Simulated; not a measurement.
**GeO₂ (triplet): PBE, BLYP, r2SCAN, PBE0, B3LYP over vertical spin and charge gaps and displaced geometries, cc-pVDZ**

How well do these functionals follow the top wave-function level for GeO₂ (triplet) over vertical spin and charge gaps and displaced geometries?

Computed with an electronic-structure code, Gaussian basis. Level: cc-pVDZ, all electrons in the functionals.

The runs, in order: PBE, BLYP, r2SCAN, PBE0, B3LYP, at charge 0, triplet; charge 0, singlet; charge 0, quintet; charge 1, doublet; charge 1, quartet; displaced geometry v1; displaced geometry v2 (not every functional at every point).

37 further runs of the same task are left out: 15 for a known fault of the program, 6 that didn't finish, 16 set aside as unsound or not needed.

### 1 The system

The geometry is a PBE0/def2-TZVP stationary point (not a proven minimum). No spin-orbit coupling is included. The filled d shell of Ge may be among the frozen orbitals whatever the setting's name suggests; the logs give the count.

3 atoms, charge 0, spin multiplicity 3.

Atoms are counted from 1 here; the program's logs count them from 0.

Bond lengths: Ge1–O2 1.861 Å, O2–O3 1.325 Å. Angles: Ge1–O2–O3 112.0°.

No dispersion term is added. B3LYP takes the VWN-RPA correlation.

The geometry shown and the zero of energy belong to the point charge 0, triplet. The yardstick, UCCSDT(Q), and other wave-function levels (R restricted, U unrestricted, valence and pair active spaces) come from earlier runs.

### 2 PBE, charge 0, triplet

The input, in.yaml:

```yaml
crystal:
  periodic: [false, false, false]
  atoms:
    - {symbol: Ge, position_ang: [0.000000, -0.045686, 0.670336]}
    - {symbol: O, position_ang: [0.000000, 0.594971, -1.077299]}
    - {symbol: O, position_ang: [0.000000, -0.387547, -1.966143]}
basis:
  gaussian: {orbitals: cc-pVDZ}
magnetization: {spin_polarized: true, initial_magnetization: 2}
hamiltonian: {xc: {name: PBE}}
output: {orbitals: {seedname: orbitals}}
```

Launch:

```bash
$ dft run in.yaml --threads 1 --pin off --events-out ev --progress --plain --max-ram 2393MiB
```

What it wrote, shortened:

```text
Functional definition: PBE
  name "PBE"
  cite "Perdew, Burke & Ernzerhof, Phys. Rev. Lett. 77, 3865 (1996) doi:10.1103/PhysRevLett.77.3865"
  parent pbe
[...]
645 factors; their error is unknown
[...]
mean field -60594.58383254 eV, -2226.8098833616 hartree, gradient 1.5e-6 eV, S^2 2.003725; 13 other end points of the search recorded, 0 dependent functions left out
reference -60594.58385819 eV, -2226.8098843044 hartree; 25, 23 occupied and 30, 32 virtual orbitals, 645 factors
Total energy: -60594.58385819 eV, -2226.8098843044 hartree
```

Run time: 12 s. Hardware: 1 thread of Arm Neoverse V1, shared host.

From the report: ⟨S²⟩ of the determinant 2.004 (pure triplet: 2.00).

### 3 PBE, charge 0, singlet

in.yaml, as its differences from that of step 2:

```diff
@@ -8,3 +8,3 @@
   gaussian: {orbitals: cc-pVDZ}
-magnetization: {spin_polarized: true, initial_magnetization: 2}
+magnetization: {spin_polarized: true, initial_magnetization: 0}
 hamiltonian: {xc: {name: PBE}}
```

Launched as before.

What it wrote, shortened:

```text
Functional definition: PBE
  name "PBE"
  cite "Perdew, Burke & Ernzerhof, Phys. Rev. Lett. 77, 3865 (1996) doi:10.1103/PhysRevLett.77.3865"
  parent pbe
[...]
645 factors; their error is unknown
[...]
mean field -60594.98684868 eV, -2226.8246939318 hartree, gradient 1.4e-5 eV, S^2 0.464865; 13 other end points of the search recorded, 0 dependent functions left out
reference -60594.98687246 eV, -2226.8246948057 hartree; 24, 24 occupied and 31, 31 virtual orbitals, 645 factors
Total energy: -60594.98687246 eV, -2226.8246948057 hartree
```

Run time: 18 s. Hardware: 1 thread of Arm Neoverse V1, shared host.

From the report: ⟨S²⟩ of the determinant 0.465 (pure singlet: 0.00).

From charge 0, triplet: -38.9 kJ/mol.

### 4 PBE, charge 0, quintet

in.yaml, as its differences from that of step 3:

```diff
@@ -8,3 +8,3 @@
   gaussian: {orbitals: cc-pVDZ}
-magnetization: {spin_polarized: true, initial_magnetization: 0}
+magnetization: {spin_polarized: true, initial_magnetization: 4}
 hamiltonian: {xc: {name: PBE}}
```

The command is unchanged.

What it wrote, shortened:

```text
Functional definition: PBE
  name "PBE"
  cite "Perdew, Burke & Ernzerhof, Phys. Rev. Lett. 77, 3865 (1996) doi:10.1103/PhysRevLett.77.3865"
  parent pbe
[...]
645 factors; their error is unknown
[...]
mean field -60592.45425982 eV, -2226.7316230077 hartree, gradient 2.2e-5 eV, S^2 6.004148; 1 other end points of the search recorded, 0 dependent functions left out
reference -60592.45428676 eV, -2226.7316239978 hartree; 26, 22 occupied and 29, 33 virtual orbitals, 645 factors
Total energy: -60592.45428676 eV, -2226.7316239978 hartree
```

Run time: 2.3 s. Hardware: 1 thread of Arm Neoverse V1, shared host.

From the report: ⟨S²⟩ of the determinant 6.004 (pure quintet: 6.00).

From charge 0, triplet: +205.5 kJ/mol.

### 5 PBE, charge 1, doublet

in.yaml, as its differences from that of step 4:

```diff
@@ -8,3 +8,4 @@
   gaussian: {orbitals: cc-pVDZ}
-magnetization: {spin_polarized: true, initial_magnetization: 4}
+total_charge: 1
+magnetization: {spin_polarized: true, initial_magnetization: 1}
 hamiltonian: {xc: {name: PBE}}
```

Launched as before.

What it wrote, shortened:

```text
Functional definition: PBE
  name "PBE"
  cite "Perdew, Burke & Ernzerhof, Phys. Rev. Lett. 77, 3865 (1996) doi:10.1103/PhysRevLett.77.3865"
  parent pbe
[...]
645 factors; their error is unknown
[...]
mean field -60586.81667663 eV, -2226.5244456468 hartree, gradient 4.6e-6 eV, S^2 0.780361; 11 other end points of the search recorded, 0 dependent functions left out
reference -60586.81670075 eV, -2226.5244465332 hartree; 24, 23 occupied and 31, 32 virtual orbitals, 645 factors
Total energy: -60586.81670075 eV, -2226.5244465332 hartree
```

It took 13 s on 1 thread of Arm Neoverse V1, shared host.

From the report: ⟨S²⟩ of the determinant 0.780 (pure doublet: 0.75).

From charge 0, triplet: +749.4 kJ/mol.

### 6 PBE, charge 1, quartet

in.yaml, as its differences from that of step 5:

```diff
@@ -9,3 +9,3 @@
 total_charge: 1
-magnetization: {spin_polarized: true, initial_magnetization: 1}
+magnetization: {spin_polarized: true, initial_magnetization: 3}
 hamiltonian: {xc: {name: PBE}}
```

Launched as before.

What it wrote, shortened:

```text
Functional definition: PBE
  name "PBE"
  cite "Perdew, Burke & Ernzerhof, Phys. Rev. Lett. 77, 3865 (1996) doi:10.1103/PhysRevLett.77.3865"
  parent pbe
[...]
645 factors; their error is unknown
[...]
mean field -60585.34603430 eV, -2226.4704005380 hartree, gradient 2.1e-5 eV, S^2 3.755007; 4 other end points of the search recorded, 0 dependent functions left out
reference -60585.34606072 eV, -2226.4704015089 hartree; 25, 22 occupied and 30, 33 virtual orbitals, 645 factors
Total energy: -60585.34606072 eV, -2226.4704015089 hartree
```

Wall time 3.5 s (1 thread of Arm Neoverse V1, shared host).

From the report: ⟨S²⟩ of the determinant 3.755 (pure quartet: 3.75).

From charge 0, triplet: +891.3 kJ/mol.

### 7 PBE, displaced geometry v1

The input, in.yaml:

```yaml
crystal:
  periodic: [false, false, false]
  atoms:
    - {symbol: Ge, position_ang: [-0.007079, -0.049818, 0.680263]}
    - {symbol: O, position_ang: [-0.007912, 0.574696, -1.078525]}
    - {symbol: O, position_ang: [0.040052, -0.348512, -2.009983]}
basis:
  gaussian: {orbitals: cc-pVDZ}
magnetization: {spin_polarized: true, initial_magnetization: 2}
hamiltonian: {xc: {name: PBE}}
output: {orbitals: {seedname: orbitals}}
```

Launched as before.

What it wrote, shortened:

```text
Functional definition: PBE
  name "PBE"
  cite "Perdew, Burke & Ernzerhof, Phys. Rev. Lett. 77, 3865 (1996) doi:10.1103/PhysRevLett.77.3865"
  parent pbe
[...]
645 factors; their error is unknown
[...]
mean field -60594.57156367 eV, -2226.8094324890 hartree, gradient 5.6e-6 eV, S^2 2.004144; 17 other end points of the search recorded, 0 dependent functions left out
reference -60594.57158918 eV, -2226.8094334265 hartree; 25, 23 occupied and 30, 32 virtual orbitals, 645 factors
Total energy: -60594.57158918 eV, -2226.8094334265 hartree
```

Wall time 16 s (1 thread of Arm Neoverse V1, shared host).

From the report: ⟨S²⟩ of the determinant 2.004 (pure triplet: 2.00).

From charge 0, triplet: +1.2 kJ/mol.

### 8 PBE, displaced geometry v2

The input, in.yaml:

```yaml
crystal:
  periodic: [false, false, false]
  atoms:
    - {symbol: Ge, position_ang: [0.038704, -0.043289, 0.668042]}
    - {symbol: O, position_ang: [-0.126171, 0.605741, -1.068000]}
    - {symbol: O, position_ang: [-0.049550, -0.409200, -1.965024]}
basis:
  gaussian: {orbitals: cc-pVDZ}
magnetization: {spin_polarized: true, initial_magnetization: 2}
hamiltonian: {xc: {name: PBE}}
output: {orbitals: {seedname: orbitals}}
```

Launched as before.

What it wrote, shortened:

```text
Functional definition: PBE
  name "PBE"
  cite "Perdew, Burke & Ernzerhof, Phys. Rev. Lett. 77, 3865 (1996) doi:10.1103/PhysRevLett.77.3865"
  parent pbe
[...]
645 factors; their error is unknown
[...]
mean field -60594.59810383 eV, -2226.8104078219 hartree, gradient 1.5e-6 eV, S^2 2.003791; 13 other end points of the search recorded, 0 dependent functions left out
reference -60594.59812940 eV, -2226.8104087617 hartree; 25, 23 occupied and 30, 32 virtual orbitals, 645 factors
Total energy: -60594.59812940 eV, -2226.8104087617 hartree
```

It took 12 s on 1 thread of Arm Neoverse V1, shared host.

From the report: ⟨S²⟩ of the determinant 2.004 (pure triplet: 2.00).

From charge 0, triplet: -1.4 kJ/mol.

### 9 BLYP, charge 0, triplet

The input, in.yaml:

```yaml
crystal:
  periodic: [false, false, false]
  atoms:
    - {symbol: Ge, position_ang: [0.000000, -0.045686, 0.670336]}
    - {symbol: O, position_ang: [0.000000, 0.594971, -1.077299]}
    - {symbol: O, position_ang: [0.000000, -0.387547, -1.966143]}
basis:
  gaussian: {orbitals: cc-pVDZ}
magnetization: {spin_polarized: true, initial_magnetization: 2}
hamiltonian: {xc: {name: BLYP}}
```

The command is unchanged.

What it wrote, shortened:

```text
Functional definition: BLYP
  name "BLYP"
  cite "Becke, Phys. Rev. A 38, 3098 (1988) doi:10.1103/PhysRevA.38.3098"
  cite "Lee, Yang & Parr, Phys. Rev. B 37, 785 (1988) doi:10.1103/PhysRevB.37.785"
[...]
645 factors; their error is unknown
[...]
mean field -60608.59628150 eV, -2227.3248313630 hartree, gradient 1.6e-6 eV, S^2 2.002994; 13 other end points of the search recorded, 0 dependent functions left out
reference -60608.59650490 eV, -2227.3248395727 hartree; 25, 23 occupied and 30, 32 virtual orbitals, 645 factors
Total energy: -60608.59650490 eV, -2227.3248395727 hartree
```

Wall time 12 s (1 thread of Arm Neoverse V1, shared host).

From the report: ⟨S²⟩ of the determinant 2.003 (pure triplet: 2.00).

### 10 BLYP, charge 0, quintet

in.yaml, as its differences from that of step 9:

```diff
@@ -8,3 +8,3 @@
   gaussian: {orbitals: cc-pVDZ}
-magnetization: {spin_polarized: true, initial_magnetization: 2}
+magnetization: {spin_polarized: true, initial_magnetization: 4}
 hamiltonian: {xc: {name: BLYP}}
```

The command is unchanged.

What it wrote, shortened:

```text
Functional definition: BLYP
  name "BLYP"
  cite "Becke, Phys. Rev. A 38, 3098 (1988) doi:10.1103/PhysRevA.38.3098"
  cite "Lee, Yang & Parr, Phys. Rev. B 37, 785 (1988) doi:10.1103/PhysRevB.37.785"
[...]
645 factors; their error is unknown
[...]
mean field -60606.33310830 eV, -2227.2416612822 hartree, gradient 6.1e-6 eV, S^2 6.004439; 0 other end points of the search recorded, 0 dependent functions left out
reference -60606.33333312 eV, -2227.2416695441 hartree; 26, 22 occupied and 29, 33 virtual orbitals, 645 factors
Total energy: -60606.33333312 eV, -2227.2416695441 hartree
```

Wall time 1.4 s (1 thread of Arm Neoverse V1, shared host).

From the report: ⟨S²⟩ of the determinant 6.004 (pure quintet: 6.00).

From charge 0, triplet: +218.4 kJ/mol.

### 11 r2SCAN, charge 0, triplet

in.yaml, as its differences from that of step 10:

```diff
@@ -8,3 +8,4 @@
   gaussian: {orbitals: cc-pVDZ}
-magnetization: {spin_polarized: true, initial_magnetization: 4}
-hamiltonian: {xc: {name: BLYP}}
+magnetization: {spin_polarized: true, initial_magnetization: 2}
+hamiltonian: {xc: {name: r2SCAN}}
+output: {forces: true}
```

The command is unchanged.

What it wrote:

```text
Functional definition: r2SCAN
  name "r2SCAN"
  cite "Furness, Kaplan, Ning, Perdew & Sun, J. Phys. Chem. Lett. 11, 8208 (2020) doi:10.1021/acs.jpclett.0c02405"
  cite "Furness, Kaplan, Ning, Perdew & Sun, J. Phys. Chem. Lett. 11, 9248 (2020) doi:10.1021/acs.jpclett.0c03077"
  parent r2scan
  parameter k0 = 0.174
  parameter k1 = 0.065
  parameter a1 = 4.9479
  exchange = r2scan_x(k0 = k0, k1 = k1, a1 = a1)
  correlation = r2scan_c
645 factors; their error is unknown
mean field evaluation 1: about -60602.8489 eV, gradient 2.0e1 eV
mean field evaluation 2: about -60565.4679 eV, gradient 7.1e1 eV
mean field evaluation 4: about -60604.3380 eV, gradient 9.3e0 eV
mean field evaluation 8: about -60604.7429 eV, gradient 4.9e-2 eV
mean field evaluation 16: about -60604.7151 eV, gradient 4.2e-5 eV
mean field evaluation 32: about -60604.5862 eV, gradient 1.5e-4 eV
mean field evaluation 64: about -60603.9994 eV, gradient 6.3e-1 eV
mean field -60604.71513546 eV, -2227.1822018769 hartree, gradient 4.1e-6 eV, S^2 2.008886; 12 other end points of the search recorded, 0 dependent functions left out
the calculation of the forces begins
reference -60604.71514368 eV, -2227.1822021788 hartree; 25, 23 occupied and 30, 32 virtual orbitals, 645 factors
Total energy: -60604.71514368 eV, -2227.1822021788 hartree
Atom 0 at     0.000000    -0.045686     0.670336 Å, force     0.000000    -0.177742     0.487557 eV/Å
Atom 1 at     0.000000     0.594971    -1.077299 Å, force    -0.000000     0.813367     0.089225 eV/Å
Atom 2 at     0.000000    -0.387547    -1.966143 Å, force    -0.000000    -0.635625    -0.576782 eV/Å
Dipole moment:    -0.000000    -0.037502     0.467363 e Å
```

Wall time 26 s (1 thread of Arm Neoverse V1, shared host).

From the report: ⟨S²⟩ of the determinant 2.009 (pure triplet: 2.00).

### 12 r2SCAN, charge 0, singlet

in.yaml, as its differences from that of step 11:

```diff
@@ -8,4 +8,3 @@
   gaussian: {orbitals: cc-pVDZ}
-magnetization: {spin_polarized: true, initial_magnetization: 2}
+magnetization: {spin_polarized: true, initial_magnetization: 0}
 hamiltonian: {xc: {name: r2SCAN}}
-output: {forces: true}
```

The command is unchanged.

What it wrote, shortened:

```text
Functional definition: r2SCAN
  name "r2SCAN"
  cite "Furness, Kaplan, Ning, Perdew & Sun, J. Phys. Chem. Lett. 11, 8208 (2020) doi:10.1021/acs.jpclett.0c02405"
  cite "Furness, Kaplan, Ning, Perdew & Sun, J. Phys. Chem. Lett. 11, 9248 (2020) doi:10.1021/acs.jpclett.0c03077"
  parent r2scan
[...]
645 factors; their error is unknown
[...]
mean field -60604.89603786 eV, -2227.1888499175 hartree, gradient 3.3e-6 eV, S^2 0.710287; 13 other end points of the search recorded, 0 dependent functions left out
reference -60604.89604600 eV, -2227.1888502164 hartree; 24, 24 occupied and 31, 31 virtual orbitals, 645 factors
Total energy: -60604.89604600 eV, -2227.1888502164 hartree
```

It took 45 s on 1 thread of Arm Neoverse V1, shared host.

From the report: ⟨S²⟩ of the determinant 0.710 (pure singlet: 0.00). The determinant is far from a pure spin state, so its energy mixes those of several spin states (harmless only where they are near-degenerate, as at dissociation).

From charge 0, triplet: -17.5 kJ/mol.

### 13 r2SCAN, charge 0, quintet

in.yaml, as its differences from that of step 12:

```diff
@@ -8,3 +8,3 @@
   gaussian: {orbitals: cc-pVDZ}
-magnetization: {spin_polarized: true, initial_magnetization: 0}
+magnetization: {spin_polarized: true, initial_magnetization: 4}
 hamiltonian: {xc: {name: r2SCAN}}
```

Launched as before.

What it wrote, shortened:

```text
Functional definition: r2SCAN
  name "r2SCAN"
  cite "Furness, Kaplan, Ning, Perdew & Sun, J. Phys. Chem. Lett. 11, 8208 (2020) doi:10.1021/acs.jpclett.0c02405"
  cite "Furness, Kaplan, Ning, Perdew & Sun, J. Phys. Chem. Lett. 11, 9248 (2020) doi:10.1021/acs.jpclett.0c03077"
  parent r2scan
[...]
645 factors; their error is unknown
[...]
mean field -60602.64062344 eV, -2227.1059649661 hartree, gradient 4.5e-5 eV, S^2 6.010924; 0 other end points of the search recorded, 0 dependent functions left out
reference -60602.64063176 eV, -2227.1059652720 hartree; 26, 22 occupied and 29, 33 virtual orbitals, 645 factors
Total energy: -60602.64063176 eV, -2227.1059652720 hartree
```

Wall time 4.3 s (1 thread of Arm Neoverse V1, shared host).

From the report: ⟨S²⟩ of the determinant 6.011 (pure quintet: 6.00).

From charge 0, triplet: +200.2 kJ/mol.

(Continued in part 2 of 3.)
